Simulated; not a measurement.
**CaMg: single points about a listed cell**

Aim: see how energy, forces, stress and gap of CaMg answer to moves of single atoms, further strains and shifts, swapped elements, distortions that keep the symmetry. Nothing is relaxed unless a step says so.

Program: an electronic-structure code. Level of theory: DFT PBEsol, scalar-relativistic, plane waves, PAW. These are calculated values, not measurements.

## (1) The structure to begin with

It takes space group Pm-3m (No. 221, cubic). Conventional cell: a = 3.966 Å, b = 3.966 Å, c = 3.966 Å, α = 90.00°, β = 90.00°, γ = 90.00°. Around Ca (site symmetry m-3m) lie 8 Mg at 3.43 Å. Mg (site symmetry m-3m) has 8 Ca at 3.43 Å as nearest neighbours.

Structure file:

```xyz
2
Lattice="3.9661 0.0000 0.0000 0.0000 3.9661 0.0000 0.0000 0.0000 3.9661" Properties=species:S:1:pos:R:3 pbc="T T T"
Ca    0.0000    0.0000    0.0000
Mg    1.9831    1.9831    1.9831
```

The structure comes from the Materials Project (structure only).

## (2) One atom moved

The change: atom 1 (Ca) moved by 0.09 Å.

input.yaml reads:

```yaml
crystal:
  lattice:
    - [3.966138, 0.0, 0.0]
    - [0.0, 3.966138, 0.0]
    - [0.0, 0.0, 3.966138]
  atoms:
    - { symbol: Ca, position: [-0.0136682082, 0.016345876, 0.0078060824] }
    - { symbol: Mg, position: [0.5, 0.5, 0.5] }
basis:
  ecutwfc: 420
kpoints:
  mp_grid: { grid: [10, 10, 10] }
hamiltonian:
  xc: pbesol
scf:
  occupations: { method: gaussian, width: 0.1 }
output:
  forces: true
  stress: true
  eigenvalues: true
```

On the command line:

```bash
$ dft run input.yaml --threads 1 --pin off --max-ram 1331MiB --backend cpu --events-out ev --progress --plain --runs-dir out
```

Output, cut to the lines that bear on the results:

```text
Warning: RAYON_NUM_THREADS=1 ignored (pool sized by the plan → 1); use --threads N
[...]
Pseudopotentials: kind: paw
Pseudopotential: Ca, paw, valence charge 10, recommended cutoff 420 eV (normal), Ca.paw
Pseudopotential: Mg, paw, valence charge 10, recommended cutoff 420 eV (normal), Mg.paw
Functional definition: PBEsol
[...]
Crystal: 2 atoms, lattice volume = 62.388 Å³
Basis set: ecut = 420 eV, 1213 PW (Γ), exchange–correlation on 54×54×54 points (8 copies of the dense FFT grid, shifted against one another)
Bands: 14, of which v1, the nominal top of the filled ones, is band 10 counted from 1 (9 counted from 0)
Symmetry: 1 space group operations
Space group: P1 (ITA 1), of the structure as read, at distance tolerance 4.0e-5 Å
k-points: 504 of 1000 (time reversal used)
[...]
SCF iter   1: F=—  HF=-3705.956637 eV  |F-HF|=—  |Δ(HF+E_count)|=         —  Δρ=1.83e-3  dr2=1.79e-3  ethr=1.77e-3  ⟨swp⟩=5.9  Hψ=43558  notcnv=0
[...]
SCF iter   6: F=-3705.955840 eV  HF=-3705.955840 eV  |F-HF|=3.83e-9  |Δ(HF+E_count)|=   1.30e-8  Δρ=4.51e-6  dr2=1.15e-8  ethr=5.00e-10  ⟨swp⟩=5.1  Hψ=31854  notcnv=0
[...]
SCF converged after 6 iterations
Free energy (F): -3705.955840 eV
[...]
E sigma→0 (E₀):  -3705.951004 eV
Entropy (-TS):   -0.009672 eV (-4.836 meV/atom)
Fermi energy:    5.203813 eV
[...]
--- Forces (eV/Å), atoms counted from 1 ---
  atom   1  Ca     0.11781102    -0.14062498    -0.06748296
  atom   2  Mg    -0.11781888     0.14063437     0.06748759
[...]
--- Stress (GPa, compression-positive) ---
       -0.739445      -0.048302      -0.023185
       -0.048302      -0.750082       0.027672
       -0.023185       0.027672      -0.722695
  P = ⅓ Tr σ = -0.7374 GPa (-7.374 kbar)
--- Band table (eV; the first three rows and the last of 504) ---
  k-point 0: bands = ["-70.2642", "-37.2063", "-37.2059", "-37.2057", "-36.1045", "-17.1633", "-17.1626", "-17.1624", "0.1020", "6.2493", "6.2495", "9.0215", "9.0383", "9.0503"]
[...]
```

Wall time 29 s (1 thread of an x86-64 CPU, shared host); peak memory 0.8 GiB.

Sizes of the forces (eV/Å): Ca1 0.20, Mg2 0.20.

## (3) A change within the space group

The change: strain xx, yy, zz, yz, xz, xy = -0.2, -0.2, -0.2, +0.0, +0.0, +0.0 %.

input.yaml reads:

```yaml
crystal:
  lattice:
    - [3.9563416391, 0.0, 0.0]
    - [0.0, 3.9563416391, 0.0]
    - [0.0, 0.0, 3.9563416391]
  atoms:
    - { symbol: Ca, position: [0.0, 0.0, 0.0] }
    - { symbol: Mg, position: [0.5, 0.5, 0.5] }
basis:
  ecutwfc: 420
kpoints:
  mp_grid: { grid: [10, 10, 10] }
hamiltonian:
  xc: pbesol
scf:
  occupations: { method: gaussian, width: 0.1 }
output:
  forces: true
  stress: true
  eigenvalues: true
  populations: true
```

On the command line:

```bash
$ dft run input.yaml --threads 1 --pin off --max-ram 1331MiB --backend cpu --events-out ev --progress --plain --runs-dir out
```

Output, cut to the lines that bear on the results:

```text
Warning: RAYON_NUM_THREADS=1 ignored (pool sized by the plan → 1); use --threads N
[...]
Pseudopotentials: kind: paw
Pseudopotential: Ca, paw, valence charge 10, recommended cutoff 420 eV (normal), Ca.paw
Pseudopotential: Mg, paw, valence charge 10, recommended cutoff 420 eV (normal), Mg.paw
Functional definition: PBEsol
[...]
Crystal: 2 atoms, lattice volume = 61.927 Å³
Basis set: ecut = 420 eV, 1213 PW (Γ), exchange–correlation on 54×54×54 points (8 copies of the dense FFT grid, shifted against one another)
Bands: 14, of which v1, the nominal top of the filled ones, is band 10 counted from 1 (9 counted from 0)
Symmetry: 48 space group operations
Space group: Pm-3m (ITA 221), of the structure as read, at distance tolerance 4.0e-5 Å
k-points: 56 of 1000
[...]
SCF iter   1: F=—  HF=-3705.967492 eV  |F-HF|=—  |Δ(HF+E_count)|=         —  Δρ=1.84e-3  dr2=1.80e-3  ethr=1.77e-3  ⟨swp⟩=5.8  Hψ=4756  notcnv=0
[...]
SCF converged after 6 iterations
Free energy (F): -3705.966626 eV
[...]
E sigma→0 (E₀):  -3705.961857 eV
Entropy (-TS):   -0.009538 eV (-4.769 meV/atom)
Fermi energy:    5.258549 eV
[...]
--- Forces (eV/Å), atoms counted from 1 ---
  atom   1  Ca     0.00000000     0.00000000    -0.00000000
  atom   2  Mg    -0.00000000    -0.00000000    -0.00000000
[...]
--- Stress (GPa, compression-positive) ---
       -0.610656      -0.000000       0.000000
       -0.000000      -0.610656       0.000000
        0.000000       0.000000      -0.610656
  P = ⅓ Tr σ = -0.6107 GPa (-6.107 kbar)
--- Band table (eV; the first three rows and the last of 56) ---
  k-point 0: bands = ["-70.1960", "-37.1377", "-37.1377", "-37.1377", "-36.0297", "-17.0883", "-17.0883", "-17.0883", "0.1381", "6.3046", "6.3046", "9.1280", "9.1280", "9.1280"]
[...]
--- Löwdin populations: 2 sites ---
  site symbol       q [e]
     0     Ca      9.3256
     1     Mg      9.5530
  spilling = 0.056071 (of n_electrons = 20.000000)
```

Run time: 3.5 s. Hardware: 1 thread of an x86-64 CPU, shared host; peak memory 0.41 GiB.

By site:

```csv
atom,Löwdin electrons
Ca1,9.33
Mg2,9.55
```

The Löwdin counts miss 1.12 of the 20 electrons, which the atomic orbitals do not span, so they are no charges.

## (4) A change within a subgroup

Against the listed cell: strain xx, yy, zz, yz, xz, xy = -5.4, -5.4, +0.6, +0.8, +0.8, +0.4 %; atoms moved by 0.10 Å root mean square, at most 0.10 Å.

input.yaml reads:

```yaml
crystal:
  lattice:
    - [3.75030077, 0.0155869223, 0.0327206385]
    - [0.0155869223, 3.75030077, 0.0327206385]
    - [0.0327206385, 0.0327206385, 3.98826905]
  atoms:
    - { symbol: Ca, position: [-0.0178285975, 0.0178285975, 0.0] }
    - { symbol: Mg, position: [0.5178285975, 0.4821714025, 0.5] }
basis:
  ecutwfc: 420
kpoints:
  mp_grid: { grid: [10, 10, 10] }
hamiltonian:
  xc: pbesol
scf:
  occupations: { method: gaussian, width: 0.1 }
output:
  forces: true
  stress: true
  eigenvalues: true
```

On the command line:

```bash
$ dft run input.yaml --threads 1 --pin off --max-ram 1331MiB --backend cpu --events-out ev --progress --plain --runs-dir out
```

Output, cut to the lines that bear on the results:

```text
Warning: RAYON_NUM_THREADS=1 ignored (pool sized by the plan → 1); use --threads N
[...]
Pseudopotentials: kind: paw
Pseudopotential: Ca, paw, valence charge 10, recommended cutoff 420 eV (normal), Ca.paw
Pseudopotential: Mg, paw, valence charge 10, recommended cutoff 420 eV (normal), Mg.paw
Functional definition: PBEsol
[...]
Crystal: 2 atoms, lattice volume = 56.085 Å³
Basis set: ecut = 420 eV, 1083 PW (Γ), exchange–correlation on 54×54×54 points (8 copies of the dense FFT grid, shifted against one another)
Bands: 14, of which v1, the nominal top of the filled ones, is band 10 counted from 1 (9 counted from 0)
Symmetry: 2 space group operations
Space group: C2 (ITA 5), of the structure as read, at distance tolerance 3.8e-5 Å
k-points: 282 of 1000 (time reversal used)
[...]
SCF iter   1: F=—  HF=-3705.880647 eV  |F-HF|=—  |Δ(HF+E_count)|=         —  Δρ=2.26e-3  dr2=3.22e-3  ethr=1.77e-3  ⟨swp⟩=6.0  Hψ=24416  notcnv=0
[...]
SCF iter   6: F=-3705.879278 eV  HF=-3705.879278 eV  |F-HF|=3.80e-8  |Δ(HF+E_count)|=   3.92e-8  Δρ=8.08e-6  dr2=5.52e-8  ethr=5.00e-10  ⟨swp⟩=5.3  Hψ=17715  notcnv=0
[...]
SCF converged after 6 iterations
Free energy (F): -3705.879278 eV
[...]
E sigma→0 (E₀):  -3705.875120 eV
Entropy (-TS):   -0.008316 eV (-4.158 meV/atom)
Fermi energy:    6.025197 eV
[...]
--- Forces (eV/Å), atoms counted from 1 ---
  atom   1  Ca     0.38190495    -0.38190495     0.00000000
  atom   2  Mg    -0.38192015     0.38192015     0.00000000
[...]
--- Stress (GPa, compression-positive) ---
        2.726745      -0.446579      -0.593688
       -0.446579       2.726745      -0.593688
       -0.593688      -0.593688       2.182389
  P = ⅓ Tr σ = 2.5453 GPa (25.453 kbar)
--- Band table (eV; the first three rows and the last of 282) ---
  k-point 0: bands = ["-69.2629", "-36.2090", "-36.2070", "-36.2000", "-35.0077", "-16.0872", "-16.0705", "-16.0621", "0.6578", "6.8957", "7.0716", "9.6606", "10.1052", "10.1251"]
[...]
```

Run time: 17 s. Hardware: 1 thread of an x86-64 CPU, shared host; peak memory 0.57 GiB.

Sizes of the forces (eV/Å): Ca1 0.54, Mg2 0.54.

## (5) A distortion that keeps the symmetry

What differs from the listed cell: strain xx, yy, zz, yz, xz, xy = -0.7, -0.7, -0.7, +0.0, +0.0, +0.0 %.

input.yaml reads:

```yaml
crystal:
  lattice:
    - [3.9379784202, 0.0, 0.0]
    - [0.0, 3.9379784202, 0.0]
    - [0.0, 0.0, 3.9379784202]
  atoms:
    - { symbol: Ca, position: [0.0, 0.0, 0.0] }
    - { symbol: Mg, position: [0.5, 0.5, 0.5] }
basis:
  ecutwfc: 420
kpoints:
  mp_grid: { grid: [10, 10, 10] }
hamiltonian:
  xc: pbesol
scf:
  occupations: { method: gaussian, width: 0.1 }
output:
  forces: true
  stress: true
  eigenvalues: true
```

On the command line:

```bash
$ dft run input.yaml --threads 1 --pin off --max-ram 1331MiB --backend cpu --events-out ev --progress --plain --runs-dir out
```

Output, cut to the lines that bear on the results:

```text
Warning: RAYON_NUM_THREADS=1 ignored (pool sized by the plan → 1); use --threads N
[...]
Pseudopotentials: kind: paw
Pseudopotential: Ca, paw, valence charge 10, recommended cutoff 420 eV (normal), Ca.paw
Pseudopotential: Mg, paw, valence charge 10, recommended cutoff 420 eV (normal), Mg.paw
Functional definition: PBEsol
[...]
Crystal: 2 atoms, lattice volume = 61.069 Å³
Basis set: ecut = 420 eV, 1213 PW (Γ), exchange–correlation on 54×54×54 points (8 copies of the dense FFT grid, shifted against one another)
Bands: 14, of which v1, the nominal top of the filled ones, is band 10 counted from 1 (9 counted from 0)
Symmetry: 48 space group operations
Space group: Pm-3m (ITA 221), of the structure as read, at distance tolerance 3.9e-5 Å
k-points: 56 of 1000
[...]
SCF iter   1: F=—  HF=-3705.969878 eV  |F-HF|=—  |Δ(HF+E_count)|=         —  Δρ=1.87e-3  dr2=1.86e-3  ethr=1.77e-3  ⟨swp⟩=5.8  Hψ=4769  notcnv=0
[...]
SCF iter   6: F=-3705.968985 eV  HF=-3705.968985 eV  |F-HF|=7.37e-9  |Δ(HF+E_count)|=   3.47e-9  Δρ=4.73e-6  dr2=1.34e-8  ethr=5.00e-10  ⟨swp⟩=5.3  Hψ=3310  notcnv=0
[...]
SCF converged after 6 iterations
Free energy (F): -3705.968985 eV
[...]
E sigma→0 (E₀):  -3705.964335 eV
Entropy (-TS):   -0.009301 eV (-4.650 meV/atom)
Fermi energy:    5.361262 eV
[...]
--- Forces (eV/Å), atoms counted from 1 ---
  atom   1  Ca     0.00000000     0.00000000     0.00000000
  atom   2  Mg     0.00000000    -0.00000000     0.00000000
[...]
--- Stress (GPa, compression-positive) ---
       -0.266024       0.000000       0.000000
        0.000000      -0.266024       0.000000
        0.000000       0.000000      -0.266024
  P = ⅓ Tr σ = -0.2660 GPa (-2.660 kbar)
--- Band table (eV; the first three rows and the last of 56) ---
  k-point 0: bands = ["-70.0675", "-37.0092", "-37.0092", "-37.0092", "-35.8881", "-16.9478", "-16.9478", "-16.9478", "0.2071", "6.4016", "6.4016", "9.2712", "9.2712", "9.2712"]
[...]
```

Run time: 1.9 s. Hardware: 1 thread of an x86-64 CPU, shared host; peak memory 0.42 GiB.

## (6) One element swapped: Ca → Be, first probe

What differs from the listed cell: Be takes all sites of Ca, and lengths are scaled by 0.849 as a first guess of the size; strain xx, yy, zz, yz, xz, xy = +0.0, +0.0, +0.0, +0.0, +0.0, +0.0 %.

input.yaml reads:

```yaml
crystal:
  lattice:
    - [3.3662602531, 0.0, 0.0]
    - [0.0, 3.3662602531, 0.0]
    - [0.0, 0.0, 3.3662602531]
  atoms:
    - { symbol: Be, position: [0.0, 0.0, 0.0] }
    - { symbol: Mg, position: [0.5, 0.5, 0.5] }
basis:
  ecutwfc: 420
kpoints:
  mp_grid: { grid: [6, 6, 6] }
hamiltonian:
  xc: pbesol
scf:
  occupations: { method: gaussian, width: 0.1 }
output:
  forces: true
  stress: true
  eigenvalues: true
```

On the command line:

```bash
$ dft run input.yaml --threads 1 --pin off --max-ram 1331MiB --backend cpu --events-out ev --progress --plain --runs-dir out
```

Output, cut to the lines that bear on the results:

```text
[...]
SCF converged after 6 iterations
Free energy (F): -2001.271013 eV
[...]
E sigma→0 (E₀):  -2001.267064 eV
Entropy (-TS):   -0.007897 eV (-3.949 meV/atom)
Fermi energy:    4.600944 eV
[...]
--- Forces (eV/Å), atoms counted from 1 ---
  atom   1  Be    -0.00000000    -0.00000000     0.00000000
  atom   2  Mg     0.00000000     0.00000000     0.00000000
[...]
--- Stress (GPa, compression-positive) ---
      -10.139226      -0.000000       0.000000
        0.000000     -10.139226       0.000000
        0.000000       0.000000     -10.139226
  P = ⅓ Tr σ = -10.1392 GPa (-101.392 kbar)
--- Band table (eV; the first three rows and the last of 20) ---
  k-point 0: bands = ["-71.1075", "-38.0427", "-38.0427", "-38.0427", "-2.7363", "7.7811", "7.7811", "7.7811", "10.1982", "10.1982"]
[...]
```

Wall time 0.87 s (1 thread of an x86-64 CPU, shared host); peak memory 0.35 GiB.

## (7) Substitution of an element: Ca → Be

input.yaml, as its differences from that of step 6:

```diff
@@ -11,3 +11,3 @@
 kpoints:
-  mp_grid: { grid: [6, 6, 6] }
+  mp_grid: { grid: [12, 12, 12] }
 hamiltonian:
```

On the command line:

```bash
$ dft run input.yaml --threads 1 --pin off --max-ram 1331MiB --backend cpu --events-out ev --progress --plain --runs-dir out
```

Output, cut to the lines that bear on the results:

```text
Warning: RAYON_NUM_THREADS=1 ignored (pool sized by the plan → 1); use --threads N
[...]
Pseudopotentials: kind: paw
Pseudopotential: Be, paw, valence charge 2, recommended cutoff 420 eV (normal), Be.paw
Pseudopotential: Mg, paw, valence charge 10, recommended cutoff 420 eV (normal), Mg.paw
Functional definition: PBEsol
[...]
Crystal: 2 atoms, lattice volume = 38.145 Å³
Basis set: ecut = 420 eV, 739 PW (Γ), exchange–correlation on 48×48×48 points (8 copies of the dense FFT grid, shifted against one another)
Bands: 10, of which v1, the nominal top of the filled ones, is band 6 counted from 1 (5 counted from 0)
Symmetry: 48 space group operations
Space group: Pm-3m (ITA 221), of the structure as read, at distance tolerance 3.4e-5 Å
k-points: 84 of 1728
[...]
SCF iter   1: F=—  HF=-2001.256772 eV  |F-HF|=—  |Δ(HF+E_count)|=         —  Δρ=1.33e-3  dr2=3.05e-4  ethr=1.77e-3  ⟨swp⟩=5.7  Hψ=5601  notcnv=0
[...]
SCF iter   6: F=-2001.256236 eV  HF=-2001.256236 eV  |F-HF|=1.51e-9  |Δ(HF+E_count)|=   8.79e-8  Δρ=2.02e-6  dr2=9.17e-10  ethr=7.33e-10  ⟨swp⟩=2.9  Hψ=3171  notcnv=0
[...]
SCF converged after 6 iterations
Free energy (F): -2001.256236 eV
[...]
E sigma→0 (E₀):  -2001.254597 eV
Entropy (-TS):   -0.003279 eV (-1.640 meV/atom)
Fermi energy:    4.485886 eV
[...]
--- Forces (eV/Å), atoms counted from 1 ---
  atom   1  Be    -0.00000000     0.00000000     0.00000000
  atom   2  Mg     0.00000000     0.00000000     0.00000000
[...]
--- Stress (GPa, compression-positive) ---
      -10.308983       0.000000       0.000000
        0.000000     -10.308983       0.000000
        0.000000       0.000000     -10.308983
  P = ⅓ Tr σ = -10.3090 GPa (-103.090 kbar)
--- Band table (eV; the first three rows and the last of 84) ---
  k-point 0: bands = ["-71.1005", "-38.0355", "-38.0355", "-38.0355", "-2.7373", "7.7777", "7.7777", "7.7777", "10.1984", "10.1984"]
[...]
```

Run time: 2.2 s. Hardware: 1 thread of an x86-64 CPU, shared host; peak memory 0.38 GiB.

## (8) One element swapped, cell strained: Mg → Zn, first probe

What differs from the listed cell: Zn takes all sites of Mg, and lengths are scaled by 0.964 as a first guess of the size; strain xx, yy, zz, yz, xz, xy = +0.3, +0.3, +0.3, +0.0, +0.0, +0.0 %.

input.yaml reads:

```yaml
crystal:
  lattice:
    - [3.8344041651, 0.0, 0.0]
    - [0.0, 3.8344041651, 0.0]
    - [0.0, 0.0, 3.8344041651]
  atoms:
    - { symbol: Ca, position: [0.0, 0.0, 0.0] }
    - { symbol: Zn, position: [0.5, 0.5, 0.5] }
basis:
  ecutwfc: 420
kpoints:
  mp_grid: { grid: [6, 6, 6] }
hamiltonian:
  xc: pbesol
scf:
  occupations: { method: gaussian, width: 0.1 }
output:
  forces: true
  stress: true
  eigenvalues: true
```

On the command line:

```bash
$ dft run input.yaml --threads 1 --pin off --max-ram 1331MiB --backend cpu --events-out ev --progress --plain --runs-dir out
```

Output, cut to the lines that bear on the results:

```text
[...]
SCF converged after 6 iterations
Free energy (F): -5074.899469 eV
[...]
E sigma→0 (E₀):  -5074.892464 eV
Entropy (-TS):   -0.014011 eV (-7.006 meV/atom)
Fermi energy:    6.193553 eV
[...]
--- Forces (eV/Å), atoms counted from 1 ---
  atom   1  Ca     0.00000000    -0.00000000     0.00000000
  atom   2  Zn     0.00000000     0.00000000     0.00000000
[...]
--- Stress (GPa, compression-positive) ---
       -4.285684       0.000000       0.000000
        0.000000      -4.285684       0.000000
        0.000000       0.000000      -4.285684
  P = ⅓ Tr σ = -4.2857 GPa (-42.857 kbar)
--- Band table (eV; the first three rows and the last of 20) ---
  k-point 0: bands = ["-35.1182", "-16.1537", "-16.1537", "-16.1537", "-0.6918", "-0.6918", "-0.5899", "-0.5899", "-0.5899", "0.1524", "7.6200", "7.6200", "10.1907", "10.1907", "10.1907"]
[...]
```

It took 1.6 s on 1 thread of an x86-64 CPU, shared host; peak memory 0.39 GiB.

## (9) Substitution of an element, cell strained: Mg → Zn

input.yaml, as its differences from that of step 8:

```diff
@@ -11,3 +11,3 @@
 kpoints:
-  mp_grid: { grid: [6, 6, 6] }
+  mp_grid: { grid: [12, 12, 12] }
 hamiltonian:
```

On the command line:

```bash
$ dft run input.yaml --threads 1 --pin off --max-ram 1331MiB --backend cpu --events-out ev --progress --plain --runs-dir out
```

Output, cut to the lines that bear on the results:

```text
Warning: RAYON_NUM_THREADS=1 ignored (pool sized by the plan → 1); use --threads N
[...]
Pseudopotentials: kind: paw
Pseudopotential: Ca, paw, valence charge 10, recommended cutoff 420 eV (normal), Ca.paw
Pseudopotential: Zn, paw, valence charge 12, recommended cutoff 420 eV (normal), Zn.paw
Functional definition: PBEsol
[...]
Crystal: 2 atoms, lattice volume = 56.376 Å³
Basis set: ecut = 420 eV, 1141 PW (Γ), exchange–correlation on 54×54×54 points (8 copies of the dense FFT grid, shifted against one another)
Bands: 15, of which v1, the nominal top of the filled ones, is band 11 counted from 1 (10 counted from 0)
Symmetry: 48 space group operations
Space group: Pm-3m (ITA 221), of the structure as read, at distance tolerance 3.8e-5 Å
k-points: 84 of 1728
[...]
SCF iter   1: F=—  HF=-5074.904572 eV  |F-HF|=—  |Δ(HF+E_count)|=         —  Δρ=2.47e-3  dr2=2.89e-3  ethr=1.77e-3  ⟨swp⟩=6.0  Hψ=7336  notcnv=0
[...]
SCF iter   6: F=-5074.903536 eV  HF=-5074.903536 eV  |F-HF|=6.80e-10  |Δ(HF+E_count)|=   3.43e-8  Δρ=7.43e-6  dr2=4.15e-8  ethr=4.55e-10  ⟨swp⟩=5.4  Hψ=5767  notcnv=0
[...]
SCF converged after 6 iterations
Free energy (F): -5074.903536 eV
[...]
E sigma→0 (E₀):  -5074.900088 eV
Entropy (-TS):   -0.006895 eV (-3.448 meV/atom)
Fermi energy:    6.190728 eV
[...]
--- Forces (eV/Å), atoms counted from 1 ---
  atom   1  Ca     0.00000000     0.00000000     0.00000000
  atom   2  Zn     0.00000000    -0.00000000     0.00000000
[...]
--- Stress (GPa, compression-positive) ---
       -4.575834      -0.000000       0.000000
       -0.000000      -4.575834       0.000000
        0.000000       0.000000      -4.575834
  P = ⅓ Tr σ = -4.5758 GPa (-45.758 kbar)
--- Band table (eV; the first three rows and the last of 84) ---
  k-point 0: bands = ["-35.1270", "-16.1624", "-16.1624", "-16.1624", "-0.7024", "-0.7024", "-0.6010", "-0.6010", "-0.6010", "0.1526", "7.6174", "7.6174", "10.1907", "10.1907", "10.1907"]
[...]
```

It took 4.3 s on 1 thread of an x86-64 CPU, shared host; peak memory 0.45 GiB.

## (10) All points side by side

| step | case | energy (meV/atom) | pressure (GPa) | largest force (eV/Å) | gap on the mesh (eV) |
| --- | --- | --- | --- | --- | --- |
| 2 | one atom moved | +0.0 | -0.7 | 0.20 | 0.00 |
| 3 | a change within the space group | -5.4 | -0.6 | 0.00 | 0.00 |
| 4 | a change within a subgroup | +37.9 | 2.5 | 0.54 | 0.00 |
| 5 | a distortion that keeps the symmetry | -6.7 | -0.3 | 0.00 | 0.00 |
| 7 | substitution of an element: Ca → Be | n/a | -10.3 | 0.00 | 0.00 |
| 9 | substitution of an element, cell strained: Mg → Zn | n/a | -4.6 | 0.00 | 0.00 |

Energies are counted from step 2, with the smearing taken to zero. Other atoms or functionals have another zero of energy (n/a). A gap of 0.00 means none on the mesh at this level.

Among the distorted cells of the listed formula and level the largest force, 0.54 eV/Å, comes in step 4, shared by 2 atoms. The pressure is 2.5 GPa in the smallest cell and -0.7 GPa in the largest; between them shape and moved atoms count too. The distorted cells of the listed formula and level show no gap on the mesh.
